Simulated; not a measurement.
**Molecular dynamics of Cs₂KAlCl₆**

Input:

```yaml
accuracy: low
crystal:
  lattice:
    - [11.322368, 5.661184, 5.661184]
    - [5.661184, 11.322368, 5.661184]
    - [5.661184, 5.661184, 11.322368]
  atoms:
    - { symbol: K, position: [0.19969681, 0.27994158, 0.30067773] }
    - { symbol: Cs, position: [0.3317489, 0.34938928, 0.41199888] }
    - { symbol: Cs, position: [0.11119071, 0.12856187, 0.15207289] }
    - { symbol: Al, position: [0.0232868, -0.01488569, 0.01025427] }
    - { symbol: Cl, position: [0.82704872, 0.3520026, 0.4593723] }
    - { symbol: Cl, position: [0.33244468, 0.44642779, 0.80717291] }
    - { symbol: Cl, position: [0.64525672, 0.18573435, 0.12090586] }
    - { symbol: Cl, position: [0.41245567, 0.78942656, 0.37753458] }
    - { symbol: Cl, position: [0.13758694, 0.70406365, 0.03413985] }
    - { symbol: Cl, position: [0.07027947, 0.15607818, 0.69275609] }
    - { symbol: K, position: [0.76466345, 0.76397128, 0.72749346] }
    - { symbol: Cs, position: [0.86130891, 0.87368628, 0.87125784] }
    - { symbol: Cs, position: [0.64426648, 0.58484063, 0.64671915] }
    - { symbol: Al, position: [0.5231097, 0.47739278, 0.49601101] }
    - { symbol: Cl, position: [0.34980041, 0.88352237, 0.8710046] }
    - { symbol: Cl, position: [0.96004954, 0.84586185, 0.30919212] }
    - { symbol: Cl, position: [0.19195537, 0.6012018, 0.5611897] }
    - { symbol: Cl, position: [0.98169707, 0.29057035, 0.87056024] }
    - { symbol: Cl, position: [0.6474116, 0.15511581, 0.59835797] }
    - { symbol: Cl, position: [0.7174472, 0.50899748, 0.17739242] }
basis:
  ecutwfc: 420.0
kpoints:
  mp_grid: { grid: [2, 2, 2] }
hamiltonian:
  xc: pbe
  dispersion: d3bj
scf:
  occupations: { method: fermi_dirac, width: 0.1 }
  lower_state_search: "off"
md:
  timestep: 3.0
  n_steps: 169
  ensemble: nvt_langevin
  temperature: 720.0
  initial_velocities: maxwell_boltzmann
  seed: 96074
  friction: 0.02
  temperature_schedule:
    - { n_steps: 127, end_temperature: 300.0 }
    - { n_steps: 42, end_temperature: 300.0 }
```

Command:

```bash
$ dft run input.yaml --threads 2 --pin off --max-ram 5120MiB --backend cpu --events-out ev --progress --plain --runs-dir out
```

It goes on from the last frame of an earlier run, with new velocities.

Output, in part (step lines):

```
md step     0: t =     0.00 fs  T =   684.0 K (target 720.0 K)  F+E_penalty+E_count = -39825.90584106 eV  E_kin = 1.768277 eV  (7 SCF iters)
md step     1: t =     3.00 fs  T =   756.2 K (target 718.3 K)  F+E_penalty+E_count = -39825.90382965 eV  E_kin = 1.955004 eV  (7 SCF iters)
md step     2: t =     6.00 fs  T =   730.3 K (target 715.0 K)  F+E_penalty+E_count = -39825.90432989 eV  E_kin = 1.887994 eV  (7 SCF iters)
md step     3: t =     9.00 fs  T =   669.6 K (target 711.7 K)  F+E_penalty+E_count = -39825.89553248 eV  E_kin = 1.730976 eV  (7 SCF iters)
md step     4: t =    12.00 fs  T =   646.3 K (target 708.4 K)  F+E_penalty+E_count = -39825.87944367 eV  E_kin = 1.670920 eV  (7 SCF iters)
md step     5: t =    15.00 fs  T =   537.8 K (target 705.1 K)  F+E_penalty+E_count = -39825.88062091 eV  E_kin = 1.390243 eV  (6 SCF iters)
md step     6: t =    18.00 fs  T =   535.2 K (target 701.8 K)  F+E_penalty+E_count = -39825.89730892 eV  E_kin = 1.383654 eV  (6 SCF iters)
md step     7: t =    21.00 fs  T =   480.4 K (target 698.5 K)  F+E_penalty+E_count = -39825.92488532 eV  E_kin = 1.241801 eV  (5 SCF iters)
[... lines left out ...]
md step   168: t =   504.00 fs  T =   291.2 K (target 300.0 K)  F+E_penalty+E_count = -39826.69240639 eV  E_kin = 0.752777 eV  (5 SCF iters)
md step   169: t =   507.00 fs  T =   305.9 K (target 300.0 K)  F+E_penalty+E_count = -39826.69555652 eV  E_kin = 0.790758 eV  (7 SCF iters)
```

The steps, from the saved trajectory:

```
time (fs)  T (K)  potential energy less start (eV)
      0.0    684                             0.000
     15.0    538                             0.025
     30.0    530                            -0.147
     45.0    572                            -0.282
     60.0    568                            -0.324
     75.0    511                            -0.273
     90.0    445                            -0.116
    105.0    558                            -0.210
    120.0    704                            -0.372
    135.0    520                            -0.278
    150.0    551                            -0.486
    165.0    503                            -0.346
    180.0    464                            -0.249
    195.0    451                            -0.136
    210.0    563                            -0.114
    225.0    594                            -0.300
    240.0    597                            -0.400
    255.0    440                            -0.278
    270.0    488                            -0.300
    285.0    438                            -0.456
    300.0    465                            -0.441
    315.0    524                            -0.456
    330.0    520                            -0.464
    345.0    361                            -0.278
    360.0    213                            -0.147
    375.0    246                            -0.307
    390.0    386                            -0.497
    405.0    318                            -0.562
    420.0    346                            -0.769
    435.0    431                            -0.911
    450.0    312                            -0.881
    465.0    244                            -0.742
    480.0    287                            -0.787
    495.0    250                            -0.809
```

The run went to its last step. The schedule's set-point averaged 335 K over the second half and the system 364 K. A run of 0.51 ps of so small a system gives no equilibrium averages. Limits of this set-up: low accuracy level.

Mean squared displacements from the first frame to the last, about the centre of mass: K 0.22 Å², Cs 0.19 Å², Al 0.10 Å², Cl 0.25 Å².

Last frame:

```xyz
20
Lattice="11.3224 5.6612 5.6612 5.6612 11.3224 5.6612 5.6612 5.6612 11.3224" Properties=species:S:1:pos:R:3
K 6.082 6.083 6.147
Cs 8.395 8.377 9.037
Cs 3.159 3.579 2.949
Al 0.212 0.058 0.174
Cl 14.187 11.428 11.253
Cl 11.333 11.497 13.436
Cl 9.148 5.806 5.894
Cl 11.327 13.789 11.290
Cl 5.866 8.906 5.649
Cl 5.648 5.800 9.122
K 16.941 16.818 16.991
Cs 19.656 19.739 19.425
Cs 14.261 13.947 14.114
Al 11.244 11.551 11.114
Cl 13.969 16.703 16.800
Cl 17.401 16.837 13.730
Cl 9.013 11.288 11.142
Cl 17.680 13.726 17.253
Cl 11.259 9.114 11.165
Cl 11.630 11.559 8.858
```

Time of the run: 15 min on 2 threads of Intel(R) Xeon(R) 6975P-C (Granite Rapids), on a shared host, peak memory 1.7 GiB.
